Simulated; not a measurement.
# Cl2H2NSn radical: a short trajectory

Aim: follow Cl2H2NSn radical for 50 steps with a Langevin thermostat (1000 K) and see how far bonds stretch and how energy moves between motion and potential.

Method: PBE/def2-SVP with D4 dispersion; program: unnamed code, Gaussian basis.

## (1) The geometry

The structure was relaxed beforehand with PBE0-D4 in a triple-zeta def2 set. Sn takes the def2 core potential; no spin-orbit term is included.

SMILES `[NH2][Sn]([Cl])[Cl]`, 6 atoms, charge 0, spin multiplicity 2.

Atoms are counted from 1 here; the program's logs count them from 0.

Bond lengths: N1–Sn2 2.040 Å, N1–H5 1.015 Å, N1–H6 1.015 Å, Sn2–Cl3 2.345 Å, Sn2–Cl4 2.345 Å. Angles: Sn2–N1–H5 113.5°, Sn2–N1–H6 113.5°, H5–N1–H6 108.4°, N1–Sn2–Cl3 103.7°, N1–Sn2–Cl4 103.7°, Cl3–Sn2–Cl4 108.1°.

As a file:

```xyz
6

N    -0.0507    1.0663   -0.2462
Sn   -0.1862   -0.7749    0.6213
Cl    2.0399   -1.5067    0.7206
Cl   -1.3067   -2.0635   -0.9866
H     0.4980    1.7286    0.2926
H    -0.9523    1.4863   -0.4478
```

## (2) Dynamics

in.yaml

```yaml
crystal:
  periodic: [false, false, false]
  atoms:
    - {symbol: N, position_ang: [-0.050663, 1.066295, -0.246225]}
    - {symbol: Sn, position_ang: [-0.186245, -0.774872, 0.621253]}
    - {symbol: Cl, position_ang: [2.039859, -1.506694, 0.720638]}
    - {symbol: Cl, position_ang: [-1.306696, -2.063458, -0.986582]}
    - {symbol: H, position_ang: [0.498035, 1.728560, 0.292555]}
    - {symbol: H, position_ang: [-0.952292, 1.486269, -0.447840]}
basis:
  gaussian: {orbitals: def2-SVP}
magnetization: {spin_polarized: true, initial_magnetization: 1}
hamiltonian: {xc: {name: PBE}, dispersion: d4}
md: {timestep: 1 fs, n_steps: 50, ensemble: nvt_langevin, temperature: 1000, initial_velocities: maxwell_boltzmann, friction: 0.01, seed: 999}
```

Launch:

```bash
> dft run in.yaml --threads 4 --pin off --events-out ev --progress --plain --max-ram 10444MiB
```

Log:

```text
Functional definition: PBE
  name "PBE"
  cite "Perdew, Burke & Ernzerhof, Phys. Rev. Lett. 77, 3865 (1996) doi:10.1103/PhysRevLett.77.3865"
  parent pbe
  parameter kappa = 0.804
  parameter beta = 0.06672455060314922
  exchange = pbe_x(kappa = kappa, mu = beta*pi^2/3)
  correlation = pbe_c(beta = beta)
969 factors; their error is unknown
mean field evaluation 1: about -32370.6123 eV, gradient 4.6e1 eV
mean field evaluation 2: about -32300.5844 eV, gradient 1.0e2 eV
mean field evaluation 4: about -32379.2468 eV, gradient 1.3e1 eV
mean field evaluation 8: about -32380.2406 eV, gradient 9.1e-2 eV
mean field evaluation 16: about -32380.2033 eV, gradient 1.8e-4 eV
mean field -32380.20328325 eV, -1189.9505225692 hartree, gradient 2.2e-5 eV, S^2 0.752343; 0 other end points of the search recorded, 0 dependent functions left out
the calculation of the forces begins
reference -32380.20331772 eV, -1189.9505238362 hartree; 33, 32 occupied and 53, 54 virtual orbitals, 969 factors
md step     0: t =     0.00 fs  T =   833.3 K  F+E_penalty+E_count = -32380.38027715 eV  E_kin = 0.646300 eV  (31 SCF iters)
these checks for a lower state are left out or cut short: starts, cluster_reference, orbital_swaps, neighbouring_geometries, increment
969 factors; their error is unknown
mean field -32380.15263256 eV, -1189.9486611908 hartree, gradient 1.8e-5 eV, S^2 0.752330; 0 other end points of the search recorded, 0 dependent functions left out
the calculation of the forces begins
reference -32380.15266678 eV, -1189.9486624483 hartree; 33, 32 occupied and 53, 54 virtual orbitals, 969 factors
md step     1: t =     1.00 fs  T =   665.0 K  F+E_penalty+E_count = -32380.32988513 eV  E_kin = 0.515734 eV  (31 SCF iters, 3 dispersion substeps)
these checks for a lower state are left out or cut short: starts, cluster_reference, orbital_swaps, neighbouring_geometries, increment
969 factors; their error is unknown
mean field evaluation 32: about -32380.1198 eV, gradient 1.6e-5 eV
mean field -32380.11982855 eV, -1189.9474556656 hartree, gradient 1.6e-5 eV, S^2 0.752347; 0 other end points of the search recorded, 0 dependent functions left out
the calculation of the forces begins
reference -32380.11986267 eV, -1189.9474569196 hartree; 33, 32 occupied and 53, 54 virtual orbitals, 969 factors
md step     2: t =     2.00 fs  T =   616.4 K  F+E_penalty+E_count = -32380.29717866 eV  E_kin = 0.478062 eV  (31 SCF iters, 3 dispersion substeps)
[... from here on, the SCF cycles and remarks between the steps are left out ...]
md step     3: t =     3.00 fs  T =   728.4 K  F+E_penalty+E_count = -32380.31736247 eV  E_kin = 0.564956 eV  (31 SCF iters, 3 dispersion substeps)
md step     4: t =     4.00 fs  T =   682.8 K  F+E_penalty+E_count = -32380.31304071 eV  E_kin = 0.529561 eV  (32 SCF iters, 3 dispersion substeps)
md step     5: t =     5.00 fs  T =   701.7 K  F+E_penalty+E_count = -32380.25432840 eV  E_kin = 0.544230 eV  (32 SCF iters, 3 dispersion substeps)
md step     6: t =     6.00 fs  T =   595.5 K  F+E_penalty+E_count = -32380.20646280 eV  E_kin = 0.461872 eV  (32 SCF iters, 3 dispersion substeps)
md step     7: t =     7.00 fs  T =   682.2 K  F+E_penalty+E_count = -32380.22137297 eV  E_kin = 0.529055 eV  (32 SCF iters, 3 dispersion substeps)
md step     8: t =     8.00 fs  T =   729.8 K  F+E_penalty+E_count = -32380.28638968 eV  E_kin = 0.566028 eV  (32 SCF iters, 3 dispersion substeps)
md step     9: t =     9.00 fs  T =   790.6 K  F+E_penalty+E_count = -32380.34255098 eV  E_kin = 0.613120 eV  (31 SCF iters, 3 dispersion substeps)
md step    10: t =    10.00 fs  T =   743.2 K  F+E_penalty+E_count = -32380.32839047 eV  E_kin = 0.576362 eV  (31 SCF iters, 3 dispersion substeps)
md step    11: t =    11.00 fs  T =   618.1 K  F+E_penalty+E_count = -32380.25704523 eV  E_kin = 0.479381 eV  (31 SCF iters, 3 dispersion substeps)
md step    12: t =    12.00 fs  T =   652.6 K  F+E_penalty+E_count = -32380.22774728 eV  E_kin = 0.506133 eV  (33 SCF iters, 3 dispersion substeps)
md step    13: t =    13.00 fs  T =   761.4 K  F+E_penalty+E_count = -32380.24896644 eV  E_kin = 0.590475 eV  (32 SCF iters, 3 dispersion substeps)
md step    14: t =    14.00 fs  T =   632.9 K  F+E_penalty+E_count = -32380.22710252 eV  E_kin = 0.490840 eV  (33 SCF iters, 3 dispersion substeps)
md step    15: t =    15.00 fs  T =   660.0 K  F+E_penalty+E_count = -32380.18082908 eV  E_kin = 0.511885 eV  (33 SCF iters, 3 dispersion substeps)
md step    16: t =    16.00 fs  T =   714.2 K  F+E_penalty+E_count = -32380.14547162 eV  E_kin = 0.553875 eV  (33 SCF iters, 3 dispersion substeps)
md step    17: t =    17.00 fs  T =   666.4 K  F+E_penalty+E_count = -32380.15071540 eV  E_kin = 0.516808 eV  (32 SCF iters, 3 dispersion substeps)
md step    18: t =    18.00 fs  T =   708.5 K  F+E_penalty+E_count = -32380.19479780 eV  E_kin = 0.549448 eV  (34 SCF iters, 3 dispersion substeps)
md step    19: t =    19.00 fs  T =   836.0 K  F+E_penalty+E_count = -32380.24987185 eV  E_kin = 0.648363 eV  (45 SCF iters, 3 dispersion substeps)
md step    20: t =    20.00 fs  T =   972.6 K  F+E_penalty+E_count = -32380.26882016 eV  E_kin = 0.754329 eV  (34 SCF iters, 3 dispersion substeps)
md step    21: t =    21.00 fs  T =   858.2 K  F+E_penalty+E_count = -32380.24311474 eV  E_kin = 0.665600 eV  (33 SCF iters, 3 dispersion substeps)
md step    22: t =    22.00 fs  T =   831.1 K  F+E_penalty+E_count = -32380.24550444 eV  E_kin = 0.644602 eV  (33 SCF iters, 3 dispersion substeps)
md step    23: t =    23.00 fs  T =   914.4 K  F+E_penalty+E_count = -32380.25562899 eV  E_kin = 0.709202 eV  (33 SCF iters, 3 dispersion substeps)
md step    24: t =    24.00 fs  T =   866.0 K  F+E_penalty+E_count = -32380.21040874 eV  E_kin = 0.671641 eV  (33 SCF iters, 3 dispersion substeps)
md step    25: t =    25.00 fs  T =   914.8 K  F+E_penalty+E_count = -32380.16201587 eV  E_kin = 0.709490 eV  (33 SCF iters, 3 dispersion substeps)
md step    26: t =    26.00 fs  T =  1030.5 K  F+E_penalty+E_count = -32380.17717785 eV  E_kin = 0.799249 eV  (34 SCF iters, 3 dispersion substeps)
md step    27: t =    27.00 fs  T =  1135.1 K  F+E_penalty+E_count = -32380.21206675 eV  E_kin = 0.880375 eV  (33 SCF iters, 3 dispersion substeps)
md step    28: t =    28.00 fs  T =  1048.7 K  F+E_penalty+E_count = -32380.20987512 eV  E_kin = 0.813368 eV  (34 SCF iters, 3 dispersion substeps)
md step    29: t =    29.00 fs  T =   976.4 K  F+E_penalty+E_count = -32380.19638368 eV  E_kin = 0.757239 eV  (34 SCF iters, 3 dispersion substeps)
md step    30: t =    30.00 fs  T =   906.4 K  F+E_penalty+E_count = -32380.19721893 eV  E_kin = 0.703005 eV  (35 SCF iters, 3 dispersion substeps)
md step    31: t =    31.00 fs  T =   922.6 K  F+E_penalty+E_count = -32380.21023501 eV  E_kin = 0.715570 eV  (33 SCF iters, 3 dispersion substeps)
md step    32: t =    32.00 fs  T =  1016.0 K  F+E_penalty+E_count = -32380.21840766 eV  E_kin = 0.787970 eV  (34 SCF iters, 3 dispersion substeps)
md step    33: t =    33.00 fs  T =   878.7 K  F+E_penalty+E_count = -32380.20628039 eV  E_kin = 0.681464 eV  (34 SCF iters, 3 dispersion substeps)
md step    34: t =    34.00 fs  T =   863.9 K  F+E_penalty+E_count = -32380.18527111 eV  E_kin = 0.669969 eV  (34 SCF iters, 3 dispersion substeps)
md step    35: t =    35.00 fs  T =   833.5 K  F+E_penalty+E_count = -32380.16581652 eV  E_kin = 0.646438 eV  (34 SCF iters, 3 dispersion substeps)
md step    36: t =    36.00 fs  T =   825.8 K  F+E_penalty+E_count = -32380.14575854 eV  E_kin = 0.640487 eV  (34 SCF iters, 3 dispersion substeps)
md step    37: t =    37.00 fs  T =   872.5 K  F+E_penalty+E_count = -32380.12035621 eV  E_kin = 0.676672 eV  (33 SCF iters, 3 dispersion substeps)
md step    38: t =    38.00 fs  T =   941.8 K  F+E_penalty+E_count = -32380.09012595 eV  E_kin = 0.730389 eV  (33 SCF iters, 3 dispersion substeps)
md step    39: t =    39.00 fs  T =   784.3 K  F+E_penalty+E_count = -32380.07359479 eV  E_kin = 0.608303 eV  (33 SCF iters, 3 dispersion substeps)
md step    40: t =    40.00 fs  T =   955.8 K  F+E_penalty+E_count = -32380.09114466 eV  E_kin = 0.741316 eV  (32 SCF iters, 3 dispersion substeps)
md step    41: t =    41.00 fs  T =  1074.8 K  F+E_penalty+E_count = -32380.11493686 eV  E_kin = 0.833568 eV  (32 SCF iters, 3 dispersion substeps)
md step    42: t =    42.00 fs  T =  1017.7 K  F+E_penalty+E_count = -32380.09182011 eV  E_kin = 0.789319 eV  (33 SCF iters, 3 dispersion substeps)
md step    43: t =    43.00 fs  T =   930.2 K  F+E_penalty+E_count = -32380.03537738 eV  E_kin = 0.721398 eV  (33 SCF iters, 3 dispersion substeps)
md step    44: t =    44.00 fs  T =   823.9 K  F+E_penalty+E_count = -32380.00015334 eV  E_kin = 0.638993 eV  (35 SCF iters, 3 dispersion substeps)
md step    45: t =    45.00 fs  T =   735.4 K  F+E_penalty+E_count = -32379.98818441 eV  E_kin = 0.570373 eV  (35 SCF iters, 3 dispersion substeps)
md step    46: t =    46.00 fs  T =   786.3 K  F+E_penalty+E_count = -32379.98625127 eV  E_kin = 0.609858 eV  (99 SCF iters, 3 dispersion substeps)
md step    47: t =    47.00 fs  T =   691.9 K  F+E_penalty+E_count = -32379.98470163 eV  E_kin = 0.536625 eV  (34 SCF iters, 3 dispersion substeps)
md step    48: t =    48.00 fs  T =   688.6 K  F+E_penalty+E_count = -32379.99006629 eV  E_kin = 0.534016 eV  (34 SCF iters, 3 dispersion substeps)
md step    49: t =    49.00 fs  T =   768.8 K  F+E_penalty+E_count = -32380.00947527 eV  E_kin = 0.596262 eV  (34 SCF iters, 3 dispersion substeps)
these checks for a lower state are left out or cut short: starts, cluster_reference, orbital_swaps, neighbouring_geometries, increment
969 factors; their error is unknown
mean field -32379.84882733 eV, -1189.9374965544 hartree, gradient 1.2e-5 eV, S^2 0.754638; 0 other end points of the search recorded, 0 dependent functions left out
the calculation of the forces begins
reference -32379.84886206 eV, -1189.9374978310 hartree; 33, 32 occupied and 53, 54 virtual orbitals, 969 factors
969 factors; their error is unknown
mean field evaluation 448: about -32379.8894 eV, gradient 2.2e-1 eV
mean field -32379.84882733 eV, -1189.9374965544 hartree, gradient 1.3e-5 eV, S^2 0.754638; 5 other end points of the search recorded, 0 dependent functions left out
the calculation of the forces begins
reference -32379.84886206 eV, -1189.9374978310 hartree; 33, 32 occupied and 53, 54 virtual orbitals, 969 factors
md step    50: t =    50.00 fs  T =   851.1 K  F+E_penalty+E_count = -32380.02078079 eV  E_kin = 0.660062 eV  (97 SCF iters, 3 dispersion substeps)
Total energy: -32380.02081552 eV, -1189.9438170041 hartree
Atom 0 at     0.227765     0.839945    -0.759941 Å, force    -0.131861    -1.726487     0.731170 eV/Å
Atom 1 at    -0.173022    -0.831248     0.588518 Å, force     0.903138     0.183084    -1.067653 eV/Å
Atom 2 at     2.319340    -1.203409     0.808136 Å, force    -0.890745    -0.186422     0.032544 eV/Å
Atom 3 at    -1.634086    -1.996282    -1.162790 Å, force     0.686305     0.376988     0.747240 eV/Å
Atom 4 at     0.667408     1.697255    -0.436680 Å, force     0.059920     0.554489     0.201861 eV/Å
Atom 5 at    -0.705535     0.971018    -1.129487 Å, force    -0.626757     0.798347    -0.645161 eV/Å
Dipole moment:    -0.323683     0.674820     0.315761 e Å
```

Run time: 69 s. Hardware: 4 threads of Arm Neoverse V1, shared host.

## (3) The trajectory

One row in 4; energies are counted from the first frame:

| time (fs) | T (K) | potential (meV) | Sn2–Cl3 (Å) |
| --- | --- | --- | --- |
| 0.0 | 833 | 0.0 | 2.345 |
| 4.0 | 683 | 67.2 | 2.325 |
| 8.0 | 730 | 93.9 | 2.305 |
| 12.0 | 653 | 152.5 | 2.296 |
| 16.0 | 714 | 234.8 | 2.296 |
| 20.0 | 973 | 111.5 | 2.303 |
| 24.0 | 866 | 169.9 | 2.319 |
| 28.0 | 1049 | 170.4 | 2.350 |
| 32.0 | 1016 | 161.9 | 2.387 |
| 36.0 | 826 | 234.5 | 2.418 |
| 40.0 | 956 | 289.1 | 2.453 |
| 44.0 | 824 | 380.1 | 2.489 |
| 48.0 | 689 | 390.2 | 2.517 |

Positions (Å) and forces (eV/Å) at 50.0 fs:

```xyz
6

N     0.228    0.840   -0.760   -0.132   -1.726    0.731
Sn   -0.173   -0.831    0.589    0.903    0.183   -1.068
Cl    2.319   -1.203    0.808   -0.891   -0.186    0.033
Cl   -1.634   -1.996   -1.163    0.686    0.377    0.747
H     0.667    1.697   -0.437    0.060    0.554    0.202
H    -0.706    0.971   -1.129   -0.627    0.798   -0.645
```

## (4) Outcome

| quantity | value |
| --- | --- |
| length | 50 steps of 1.0 fs |
| temperature, first and last frame | 833, 851 K |
| temperature, second half | mean 895 K, from 689 to 1135 K |
| swing of the potential | 396 meV |
| range of Sn2–Cl3 | 2.295 to 2.530 Å |

What this shows: From 833 K at the start the temperature swings between 596 and 1135 K: with 6 atoms it has no steady value yet; energy flows between kinetic and potential parts, and any thermostat adds or takes heat. The first value differs from the one set because the log counts other degrees of freedom than the draw of velocities did. Sn2–Cl3 swings most, by 0.23 Å; no bond breaks. A run of 50 fs gives no averages.
